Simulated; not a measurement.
# Fe (P6_3/mmc): which magnetic order lies lowest

Aim: at the geometry relaxed with parallel moments, start Fe (P6_3/mmc) in several magnetic orders and compare their energies. The run doesn't test whether this is the element's stable form.

This is Fe in the hcp structure; at room conditions it is bcc.

Method: DFT PBEsol, scalar-relativistic, plane waves, PAW.

## 1. The starting structure

Symmetry: P6_3/mmc, No. 194, hexagonal system. Conventional cell: a = 2.430 Å, b = 2.430 Å, c = 3.838 Å, α = 90.00°, β = 90.00°, γ = 120.00°. Fe (site symmetry -6m2) has 12 Fe at 2.38 to 2.43 Å as nearest neighbours.

Coordinates:

```cif
data_structure
_symmetry_space_group_name_H-M 'P6_3/mmc'
_symmetry_Int_Tables_number 194
_cell_length_a 2.4296
_cell_length_b 2.4296
_cell_length_c 3.8384
_cell_angle_alpha 90.000
_cell_angle_beta 90.000
_cell_angle_gamma 120.000
_cell_volume 19.62
loop_
_atom_site_label
_atom_site_type_symbol
_atom_site_symmetry_multiplicity
_atom_site_Wyckoff_symbol
_atom_site_fract_x
_atom_site_fract_y
_atom_site_fract_z
_atom_site_occupancy
Fe1 Fe 2 c 0.33333 0.66667 0.25000 1
```

An earlier run at PBEsol left this cell at 9.811 Å³/atom and -0.01 GPa (20×20×12 mesh).

## 2. Antiferromagnetic, in the cell as typed

The input, input.yaml:

```yaml
crystal:
  lattice:
    - [2.4296151989, 0.0, 0.0]
    - [-1.2148075995, 2.1041084836, 0.0]
    - [0.0, 0.0, 3.8384250565]
  atoms:
    - { symbol: Fe, position: [0.3333333333, 0.6666666667, 0.25], spin: 2.5 }
    - { symbol: Fe, position: [0.6666666667, 0.3333333333, 0.75], spin: -2.5 }
basis:
  ecutwfc: 420
  ecutrho_ratio: 4
kpoints:
  mp_grid: { grid: [20, 20, 12] }
hamiltonian:
  xc: pbesol
scf:
  occupations: { method: gaussian, width: 0.05 }
  lower_state_search: "off"
output:
  forces: true
  stress: true
  eigenvalues: true
  populations: true
magnetization:
  spin_polarized: true
```

Started as:

```
> dft run input.yaml --threads 1 --pin off --max-ram 2560MiB --backend cpu --events-out ev --progress --plain --runs-dir out
```

The log of the run, cut to the lines that bear on the results:

```text
Warning: RAYON_NUM_THREADS=1 ignored (pool sized by the plan → 1); use --threads N
[...]
Pseudopotentials: kind: paw
Pseudopotential: Fe, paw, valence charge 16, recommended cutoff 420 eV (normal), Fe.paw
Functional definition: PBEsol
[...]
Crystal: 2 atoms, lattice volume = 19.623 Å³
Basis set: ecut = 420 eV, 391 PW (Γ), exchange–correlation on 36×36×54 points (8 copies of the dense FFT grid, shifted against one another)
Bands: 23, of which v1, the nominal top of the filled ones, is band 16 counted from 1 (15 counted from 0)
Symmetry: 12 space group operations
Space group: P-6m2 (ITA 187), of the structure as read, at distance tolerance 2.7e-5 Å
Magnetic group: BNS 194.267 (UNI 1497), of the structure as read, at distance tolerance 2.7e-5 Å
k-points: 308 of 4800 (time reversal used)
[...]
Starting moments: Σ|m| = 5 μB on 2 of 2 sites
Starting magnetic order: antiferromagnet; an inversion exchanges its spin sublattices: spin-degenerate at every k-point
[...]
SCF iter   1: F=—  HF=-8897.722686 eV  |F-HF|=—  |Δ(HF+E_count)|=         —  Δρ=1.12e-1 (↑1.12e-1 ↓1.12e-1)  dr2=2.21e0  dr2_m=1.42e0  M=-0.000 μB ∫|m|=3.258 μB  β_m=0.30  ethr=3.10e-3  ⟨swp⟩=5.1  Hψ=55270  notcnv=0  defer=28
[...]
spin-set hold released at iteration 13 (site moments contracting): the magnetisation degrees of freedom join the quasi-Newton model from the next iteration; the mixer history was flushed
[...]
SCF iter  28: F=-8897.753382 eV  HF=-8897.753382 eV  |F-HF|=5.28e-11  |Δ(HF+E_count)|=  7.82e-11  Δρ=5.51e-7 (↑5.51e-7 ↓3.20e-7)  dr2=7.12e-11  dr2_m=2.01e-11  M=-0.000 μB ∫|m|=0.000 μB  ethr=3.03e-12  ⟨swp⟩=1.0  Hψ=30693  notcnv=0
WARN: the starting moments were not kept: the SCF closed with an absolute magnetisation of 2.1e-5 μB, where they sum to 5 μB in size (2 sites). That is at most 0.1 of that sum. Measured as dr2_m measures the in/out step, that magnetisation stands 4.2e-10 eV from none, at or under the [...]
SCF converged after 28 iterations
Magnetization: -0.0000 μB (16.0000 up, 16.0000 down)
Absolute magnetization: 0.0000 μB (∫|ρ↑−ρ↓|, with the PAW one-centre terms)
Spin contamination: 0.0000 ħ² per cell (⟨S²⟩ above its minimum at these occupations)
Per-site moments (μB) at R_I (Å): [(-1.2691507439391043e-5, 0.9805927060259656), (8.344174221139583e-6, 0.9805927060259656)]
Free energy (F): -8897.753382 eV
[...]
E sigma→0 (E₀):  -8897.752139 eV
Entropy (-TS):   -0.002486 eV (-1.243 meV/atom)
Fermi energy:    21.916105 eV
[...]
--- Forces (eV/Å), atoms counted from 1 ---
  atom   1  Fe     0.00000000     0.00000000    -0.00000000
  atom   2  Fe    -0.00000000    -0.00000000     0.00000000
[...]
--- Stress (GPa, compression-positive) ---
       -0.005623       0.000000       0.000000
        0.000000      -0.005623       0.000000
        0.000000       0.000000      -0.009907
  P = ⅓ Tr σ = -0.0071 GPa (-0.071 kbar)
--- Band table (eV; the first three rows and the last of 616) ---
  k-point 0 ↑: bands = ["-65.1344", "-64.9734", "-31.6485", "-31.0238", "-31.0238", "-30.9123", "-30.9123", "-30.8932", "12.6082", "16.6487", "20.1240", "20.1240", "20.2715", "20.6276", "20.6276", "20.9963", "20.9963", "22.3451", "22.6704", "22.6704", "31.0144", "43.4536", "47.1116"]
[...]
--- Löwdin populations: 2 sites ---
  site symbol       q [e]    m [muB]
     0     Fe     15.8161    -0.0000
     1     Fe     15.8160     0.0000
  spilling = 0.011497 (of n_electrons = 32.000000)
```

Wall time 95 s (1 thread of Intel Xeon at 2.70GHz, shared host); peak memory 0.56 GiB.

Result: volume 9.811 Å³/atom, pressure -0.01 GPa, a metal on this mesh, no moment left.

In this order, neighbours among magnetic atoms: 6 of 12 parallel, 0 of 6 parallel (shell by shell, nearest first).

## 3. Ferromagnetic, larger cell

The input, input.yaml:

```yaml
crystal:
  lattice:
    - [2.4296151989, 0.0, 0.0]
    - [-1.2148075995, 2.1041084836, 0.0]
    - [0.0, 0.0, 7.6768501129]
  atoms:
    - { symbol: Fe, position: [0.3333333333, 0.6666666667, 0.125], spin: 2.5 }
    - { symbol: Fe, position: [0.6666666667, 0.3333333333, 0.375], spin: 2.5 }
    - { symbol: Fe, position: [0.3333333333, 0.6666666667, 0.625], spin: 2.5 }
    - { symbol: Fe, position: [0.6666666667, 0.3333333333, 0.875], spin: 2.5 }
basis:
  ecutwfc: 420
  ecutrho_ratio: 4
kpoints:
  mp_grid: { grid: [16, 16, 6] }
hamiltonian:
  xc: pbesol
scf:
  occupations: { method: gaussian, width: 0.05 }
  lower_state_search: "off"
output:
  forces: true
  stress: true
  eigenvalues: true
  populations: true
magnetization:
  spin_polarized: true
```

Started as:

```
> dft run input.yaml --threads 1 --pin off --max-ram 2560MiB --backend cpu --events-out ev --progress --plain --runs-dir out
```

The log of the run, cut to the lines that bear on the results:

```text
Warning: RAYON_NUM_THREADS=1 ignored (pool sized by the plan → 1); use --threads N
[...]
[... 3 set-up lines as earlier in the session ...]
[...]
Crystal: 4 atoms, lattice volume = 39.245 Å³
Basis set: ecut = 420 eV, 751 PW (Γ), exchange–correlation on 36×36×108 points (8 copies of the dense FFT grid, shifted against one another)
Bands: 45, of which v1, the nominal top of the filled ones, is band 32 counted from 1 (31 counted from 0)
Symmetry: 48 space group operations
Space group: P63/mmc (ITA 194), of the structure as read, at distance tolerance 3.4e-5 Å
Magnetic group: BNS 194.263 (UNI 1493), of the structure as read, at distance tolerance 3.4e-5 Å
k-points: 120 of 1536
[...]
Starting moments: Σ|m| = 10 μB on 4 of 4 sites
[...]
SCF iter   1: F=—  HF=-17794.352314 eV  |F-HF|=—  |Δ(HF+E_count)|=         —  Δρ=1.67e-1 (↑1.67e-1 ↓6.44e-2)  dr2=3.77e0  dr2_m=4.31e0  M=5.806 μB ∫|m|=5.871 μB  β_m=0.30  ethr=3.10e-3  ⟨swp⟩=5.6  Hψ=36601  notcnv=0  defer=24
[...]
WARN: the starting moments were not kept: the SCF closed with an absolute magnetisation of 2.0e-6 μB, where they sum to 10 μB in size (4 sites). That is at most 0.1 of that sum. Measured as dr2_m measures the in/out step, that magnetisation stands 1.8e-12 eV from none, at or under the [...]
Per-site moments (μB) at R_I (Å): [(-4.2777785989933824e-7, 0.9805927060176397), (-4.277778600868881e-7, 0.9805927060176397), (-4.277778598940874e-7, 0.9805927060176397), (-4.277778600314383e-7, 0.9805927060176397)]
Free energy (F): -17795.514138 eV
[...]
E sigma→0 (E₀):  -17795.512001 eV
Entropy (-TS):   -0.004274 eV (-1.069 meV/atom)
Fermi energy:    21.896607 eV
[...]
--- Forces (eV/Å), atoms counted from 1 ---
  atom   1  Fe     0.00000000    -0.00000000     0.00000000
  atom   2  Fe    -0.00000000     0.00000000    -0.00000000
  atom   3  Fe     0.00000000     0.00000000     0.00000000
  atom   4  Fe    -0.00000000     0.00000000    -0.00000000
[...]
--- Stress (GPa, compression-positive) ---
       -0.023240       0.000000       0.000000
        0.000000      -0.023240      -0.000000
        0.000000      -0.000000      -0.076471
  P = ⅓ Tr σ = -0.0410 GPa (-0.410 kbar)
--- Band table (eV; the first three rows and the last of 240) ---
[...]
--- Löwdin populations: 4 sites ---
  site symbol       q [e]    m [muB]
     0     Fe     15.8161    -0.0000
     1     Fe     15.8161    -0.0000
     2     Fe     15.8161    -0.0000
     3     Fe     15.8161    -0.0000
  spilling = 0.011495 (of n_electrons = 64.000000)
```

It took 56 s on 1 thread of Intel Xeon at 2.70GHz, shared host; peak memory 0.56 GiB.

Result: volume 9.811 Å³/atom, pressure -0.04 GPa, metallic, no moment left.

## 4. Antiferromagnetic, propagation vector (0, 0, 1/2)

input.yaml: that of step 3 with these lines changed.

```diff
@@ -8,4 +8,4 @@
     - { symbol: Fe, position: [0.6666666667, 0.3333333333, 0.375], spin: 2.5 }
-    - { symbol: Fe, position: [0.3333333333, 0.6666666667, 0.625], spin: 2.5 }
-    - { symbol: Fe, position: [0.6666666667, 0.3333333333, 0.875], spin: 2.5 }
+    - { symbol: Fe, position: [0.3333333333, 0.6666666667, 0.625], spin: -2.5 }
+    - { symbol: Fe, position: [0.6666666667, 0.3333333333, 0.875], spin: -2.5 }
 basis:
```

Started as:

```
> dft run input.yaml --threads 1 --pin off --max-ram 2560MiB --backend cpu --events-out ev --progress --plain --runs-dir out
```

The log of the run, cut to the lines that bear on the results:

```text
Warning: RAYON_NUM_THREADS=1 ignored (pool sized by the plan → 1); use --threads N
[...]
[... 3 set-up lines as earlier in the session ...]
[...]
Crystal: 4 atoms, lattice volume = 39.245 Å³
Basis set: ecut = 420 eV, 751 PW (Γ), exchange–correlation on 36×36×108 points (8 copies of the dense FFT grid, shifted against one another)
Bands: 45, of which v1, the nominal top of the filled ones, is band 32 counted from 1 (31 counted from 0)
[... 1 set-up line as earlier in the session ...]
Space group: P-3m1 (ITA 164), of the structure as read, at distance tolerance 3.4e-5 Å
Magnetic group: BNS 164.90 (UNI 1320), of the structure as read, at distance tolerance 3.4e-5 Å
k-points: 162 of 1536
[...]
Starting moments: Σ|m| = 10 μB on 4 of 4 sites
Starting magnetic order: antiferromagnet; a translation exchanges its spin sublattices: spin-degenerate at every k-point
[...]
WARN: the starting moments were not kept: the SCF closed with an absolute magnetisation of 6.4e-6 μB, where they sum to 10 μB in size (4 sites). That is at most 0.1 of that sum. Measured as dr2_m measures the in/out step, that magnetisation stands 1.2e-11 eV from none, at or under the [...]
Per-site moments (μB) at R_I (Å): [(1.2496029246152728e-6, 0.9805927060176397), (1.2496029251709755e-6, 0.9805927060176397), (-1.2496029246152728e-6, 0.9805927060176397), (-1.2496029251709755e-6, 0.9805927060176397)]
Free energy (F): -17795.514138 eV
[...]
E sigma→0 (E₀):  -17795.512001 eV
Entropy (-TS):   -0.004274 eV (-1.069 meV/atom)
Fermi energy:    21.896617 eV
[...]
--- Forces (eV/Å), atoms counted from 1 ---
  atom   1  Fe     0.00000000     0.00000000    -0.00000079
  atom   2  Fe    -0.00000000    -0.00000000     0.00000079
  atom   3  Fe     0.00000000    -0.00000000    -0.00000079
  atom   4  Fe    -0.00000000     0.00000000     0.00000079
[...]
--- Stress (GPa, compression-positive) ---
       -0.023310       0.000000      -0.000000
        0.000000      -0.023310      -0.000000
       -0.000000      -0.000000      -0.076523
  P = ⅓ Tr σ = -0.0410 GPa (-0.410 kbar)
--- Band table (eV; the first three rows and the last of 324) ---
[...]
--- Löwdin populations: 4 sites ---
  site symbol       q [e]    m [muB]
     0     Fe     15.8161     0.0000
     1     Fe     15.8161     0.0000
     2     Fe     15.8161    -0.0000
     3     Fe     15.8161    -0.0000
  spilling = 0.011495 (of n_electrons = 64.000000)
```

Run time: 46 s. Hardware: 1 thread of Intel Xeon at 2.70GHz, shared host; peak memory 0.59 GiB.

Read off: volume 9.811 Å³/atom, pressure -0.04 GPa, metallic, no moment left.

In this order, neighbours among magnetic atoms: 9 of 12 parallel, 3 of 6 parallel (shell by shell, nearest first).

## 5. Ferromagnetic, larger cell

The input, input.yaml:

```yaml
crystal:
  lattice:
    - [-2.4296151989, 0.0, 0.0]
    - [0.0, 0.0, -3.8384250565]
    - [0.0, -4.2082169673, 0.0]
  atoms:
    - { symbol: Fe, position: [0.0, -0.25, -0.3333333333], spin: 2.5 }
    - { symbol: Fe, position: [-0.5, -0.75, -0.1666666667], spin: 2.5 }
    - { symbol: Fe, position: [0.5, -0.25, 0.1666666667], spin: 2.5 }
    - { symbol: Fe, position: [0.0, -0.75, 0.3333333333], spin: 2.5 }
basis:
  ecutwfc: 420
  ecutrho_ratio: 4
kpoints:
  mp_grid: { grid: [14, 10, 8] }
hamiltonian:
  xc: pbesol
scf:
  occupations: { method: gaussian, width: 0.05 }
  lower_state_search: "off"
output:
  forces: true
  stress: true
  eigenvalues: true
  populations: true
magnetization:
  spin_polarized: true
```

Started as:

```
> dft run input.yaml --threads 1 --pin off --max-ram 2560MiB --backend cpu --events-out ev --progress --plain --runs-dir out
```

The log of the run, cut to the lines that bear on the results:

```text
Warning: RAYON_NUM_THREADS=1 ignored (pool sized by the plan → 1); use --threads N
[...]
[... 3 set-up lines as earlier in the session ...]
[...]
Crystal: 4 atoms, lattice volume = 39.245 Å³
Basis set: ecut = 420 eV, 771 PW (Γ), exchange–correlation on 36×54×60 points (8 copies of the dense FFT grid, shifted against one another)
Bands: 45, of which v1, the nominal top of the filled ones, is band 32 counted from 1 (31 counted from 0)
Symmetry: 16 space group operations
[... 1 set-up line as earlier in the session ...]
Magnetic group: BNS 194.263 (UNI 1493), of the structure as read, at distance tolerance 3.4e-5 Å
k-points: 240 of 1120
[...]
Starting moments: Σ|m| = 10 μB on 4 of 4 sites
[...]
SCF iter   1: F=—  HF=-17794.356783 eV  |F-HF|=—  |Δ(HF+E_count)|=         —  Δρ=1.66e-1 (↑1.66e-1 ↓6.39e-2)  dr2=3.74e0  dr2_m=4.25e0  M=5.832 μB ∫|m|=5.895 μB  β_m=0.30  ethr=3.10e-3  ⟨swp⟩=5.5  Hψ=72226  notcnv=0  defer=74
[...]
WARN: the starting moments were not kept: the SCF closed with an absolute magnetisation of 5.0e-6 μB, where they sum to 10 μB in size (4 sites). That is at most 0.1 of that sum. Measured as dr2_m measures the in/out step, that magnetisation stands 1.0e-11 eV from none, at or under the [...]
Per-site moments (μB) at R_I (Å): [(9.734792328882973e-7, 0.9805927059966162), (9.734792331069852e-7, 0.9805927059966162), (9.734792331529382e-7, 0.9805927059966162), (9.734792330409344e-7, 0.9805927059966162)]
Free energy (F): -17795.502132 eV
[...]
E sigma→0 (E₀):  -17795.498342 eV
Entropy (-TS):   -0.007581 eV (-1.895 meV/atom)
Fermi energy:    21.905835 eV
[...]
--- Forces (eV/Å), atoms counted from 1 ---
  atom   1  Fe    -0.00000000     0.01196536     0.00000000
  atom   2  Fe    -0.00000000    -0.01196536     0.00000000
  atom   3  Fe    -0.00000000     0.01196536     0.00000000
  atom   4  Fe    -0.00000000    -0.01196536     0.00000000
[...]
--- Stress (GPa, compression-positive) ---
       -0.232677       0.000000       0.000000
        0.000000      -0.140147       0.000000
       -0.000000       0.000000       0.462573
  P = ⅓ Tr σ = 0.0299 GPa (0.299 kbar)
--- Band table (eV; the first three rows and the last of 480) ---
[...]
--- Löwdin populations: 4 sites ---
  site symbol       q [e]    m [muB]
     0     Fe     15.8168     0.0000
     1     Fe     15.8168     0.0000
     2     Fe     15.8168     0.0000
     3     Fe     15.8168     0.0000
  spilling = 0.011452 (of n_electrons = 64.000000)
```

It took 2.2 min on 1 thread of Intel Xeon at 2.70GHz, shared host; peak memory 0.79 GiB.

In short: volume 9.811 Å³/atom, pressure 0.03 GPa, metallic, no moment left.

## 6. Antiferromagnetic, propagation vector (0, 1/2, 0)

input.yaml: that of step 5 with these lines changed.

```diff
@@ -7,4 +7,4 @@
     - { symbol: Fe, position: [0.0, -0.25, -0.3333333333], spin: 2.5 }
-    - { symbol: Fe, position: [-0.5, -0.75, -0.1666666667], spin: 2.5 }
-    - { symbol: Fe, position: [0.5, -0.25, 0.1666666667], spin: 2.5 }
+    - { symbol: Fe, position: [-0.5, -0.75, -0.1666666667], spin: -2.5 }
+    - { symbol: Fe, position: [0.5, -0.25, 0.1666666667], spin: -2.5 }
     - { symbol: Fe, position: [0.0, -0.75, 0.3333333333], spin: 2.5 }
```

Started as:

```
> dft run input.yaml --threads 1 --pin off --max-ram 2560MiB --backend cpu --events-out ev --progress --plain --runs-dir out
```

The log of the run, cut to the lines that bear on the results:

```text
Warning: RAYON_NUM_THREADS=1 ignored (pool sized by the plan → 1); use --threads N
[...]
[... 3 set-up lines as earlier in the session ...]
[...]
Crystal: 4 atoms, lattice volume = 39.245 Å³
Basis set: ecut = 420 eV, 771 PW (Γ), exchange–correlation on 36×54×60 points (8 copies of the dense FFT grid, shifted against one another)
Bands: 45, of which v1, the nominal top of the filled ones, is band 32 counted from 1 (31 counted from 0)
Symmetry: 8 space group operations
Space group: Pmma (ITA 51), of the structure as read, at distance tolerance 3.4e-5 Å
Magnetic group: BNS 51.301 (UNI 399), of the structure as read, at distance tolerance 3.4e-5 Å
k-points: 240 of 1120
[...]
Starting moments: Σ|m| = 10 μB on 4 of 4 sites
[...]
Free energy (F): -17795.523421 eV
[...]
E sigma→0 (E₀):  -17795.520688 eV
Entropy (-TS):   -0.005466 eV (-1.367 meV/atom)
Fermi energy:    21.957084 eV
[...]
--- Forces (eV/Å), atoms counted from 1 ---
  atom   1  Fe     0.00000000     0.08298427     0.00000000
  atom   2  Fe     0.00000000    -0.08298427     0.00000000
  atom   3  Fe     0.00000000     0.08298427     0.00000000
  atom   4  Fe     0.00000000    -0.08298427     0.00000000
[...]
--- Stress (GPa, compression-positive) ---
       -0.142909       0.000000       0.000000
        0.000000       3.810387       0.000000
        0.000000       0.000000       4.417541
  P = ⅓ Tr σ = 2.6950 GPa (26.950 kbar)
--- Band table (eV; the first three rows and the last of 480) ---
[...]
--- Löwdin populations: 4 sites ---
  site symbol       q [e]    m [muB]
     0     Fe     15.8142     0.6571
     1     Fe     15.8142    -0.6571
     2     Fe     15.8142    -0.6571
     3     Fe     15.8142     0.6571
  spilling = 0.011610 (of n_electrons = 64.000000)
```

It took 58 s on 1 thread of Intel Xeon at 2.70GHz, shared host; peak memory 0.72 GiB.

This gives: volume 9.811 Å³/atom, pressure 2.70 GPa, metallic, moments in the atoms' spheres Fe 0.64, -0.64 μB.

In this order, neighbours among magnetic atoms: 4 of 12 parallel, 6 of 6 parallel (shell by shell, nearest first).

## 7. No spin polarisation

The input, input.yaml:

```yaml
crystal:
  lattice:
    - [2.4296151989, 0.0, 0.0]
    - [-1.2148075995, 2.1041084836, 0.0]
    - [0.0, 0.0, 3.8384250565]
  atoms:
    - { symbol: Fe, position: [0.3333333333, 0.6666666667, 0.25] }
    - { symbol: Fe, position: [0.6666666667, 0.3333333333, 0.75] }
basis:
  ecutwfc: 420
  ecutrho_ratio: 4
kpoints:
  mp_grid: { grid: [20, 20, 12] }
hamiltonian:
  xc: pbesol
scf:
  occupations: { method: gaussian, width: 0.05 }
output:
  forces: true
  stress: true
  eigenvalues: true
```

Started as:

```
> dft run input.yaml --threads 1 --pin off --max-ram 2560MiB --backend cpu --events-out ev --progress --plain --runs-dir out
```

The log of the run, cut to the lines that bear on the results:

```text
Warning: RAYON_NUM_THREADS=1 ignored (pool sized by the plan → 1); use --threads N
[...]
[... 3 set-up lines as earlier in the session ...]
[...]
Crystal: 2 atoms, lattice volume = 19.623 Å³
Basis set: ecut = 420 eV, 391 PW (Γ), exchange–correlation on 36×36×54 points (8 copies of the dense FFT grid, shifted against one another)
Bands: 20, of which v1, the nominal top of the filled ones, is band 16 counted from 1 (15 counted from 0)
Symmetry: 24 space group operations
Space group: P63/mmc (ITA 194), of the structure as read, at distance tolerance 2.7e-5 Å
k-points: 308 of 4800
[...]
SCF iter   1: F=—  HF=-8897.767378 eV  |F-HF|=—  |Δ(HF+E_count)|=         —  Δρ=2.44e-2  dr2=6.57e-2  ethr=1.77e-3  ⟨swp⟩=4.7  Hψ=23908  notcnv=0
[...]
SCF iter   6: F=-8897.753382 eV  HF=-8897.753382 eV  |F-HF|=1.42e-8  |Δ(HF+E_count)|=   3.43e-8  Δρ=1.21e-5  dr2=1.20e-8  ethr=3.13e-10  ⟨swp⟩=6.4  Hψ=28329  notcnv=0
[...]
SCF converged after 6 iterations
Free energy (F): -8897.753382 eV
[...]
E sigma→0 (E₀):  -8897.752139 eV
Entropy (-TS):   -0.002486 eV (-1.243 meV/atom)
Fermi energy:    21.916184 eV
[...]
--- Forces (eV/Å), atoms counted from 1 ---
  atom   1  Fe     0.00000000     0.00000000    -0.00000000
  atom   2  Fe    -0.00000000    -0.00000000     0.00000000
[...]
--- Stress (GPa, compression-positive) ---
       -0.006031       0.000000       0.000000
        0.000000      -0.006031       0.000000
        0.000000       0.000000      -0.010083
  P = ⅓ Tr σ = -0.0074 GPa (-0.074 kbar)
--- Band table (eV; the first three rows and the last of 308) ---
  k-point 0: bands = ["-65.1343", "-64.9733", "-31.6484", "-31.0237", "-31.0237", "-30.9122", "-30.9122", "-30.8931", "12.6082", "16.6487", "20.1240", "20.1240", "20.2715", "20.6277", "20.6277", "20.9963", "20.9963", "22.3451", "22.6705", "22.6705"]
[...]
```

Run time: 5.6 s. Hardware: 1 thread of Intel Xeon at 2.70GHz, shared host; peak memory 0.4 GiB.

Read off: volume 9.811 Å³/atom, pressure -0.01 GPa, metallic.

## 8. The orders side by side

Orders of one name are numbered as they were run above.

```csv
order,above the lowest (meV/atom),largest moment (μB),pressure (GPa),gap on the mesh (eV),order kept
ferromagnetic,5.6,0.00,0.0,0.00,no
"antiferromagnetic, in the cell as typed",5.6,0.00,0.0,0.00,no
"antiferromagnetic, propagation vector (0, 0, 1/2)",5.6,0.00,0.0,0.00,no
"antiferromagnetic, propagation vector (0, 1/2, 0)",0.0,0.64,2.7,0.00,yes
no spin polarisation,5.6,0.00,0.0,0.00,yes
```

The first row is the run of the earlier session that started with parallel moments (-4448.8761 eV/atom). A larger cell is measured against the parallel state in that same cell where that was run, so that mesh errors cancel.

The work goes on in this order: antiferromagnetic, propagation vector (0, 1/2, 0), the lowest.

[end of part 1 of 2]
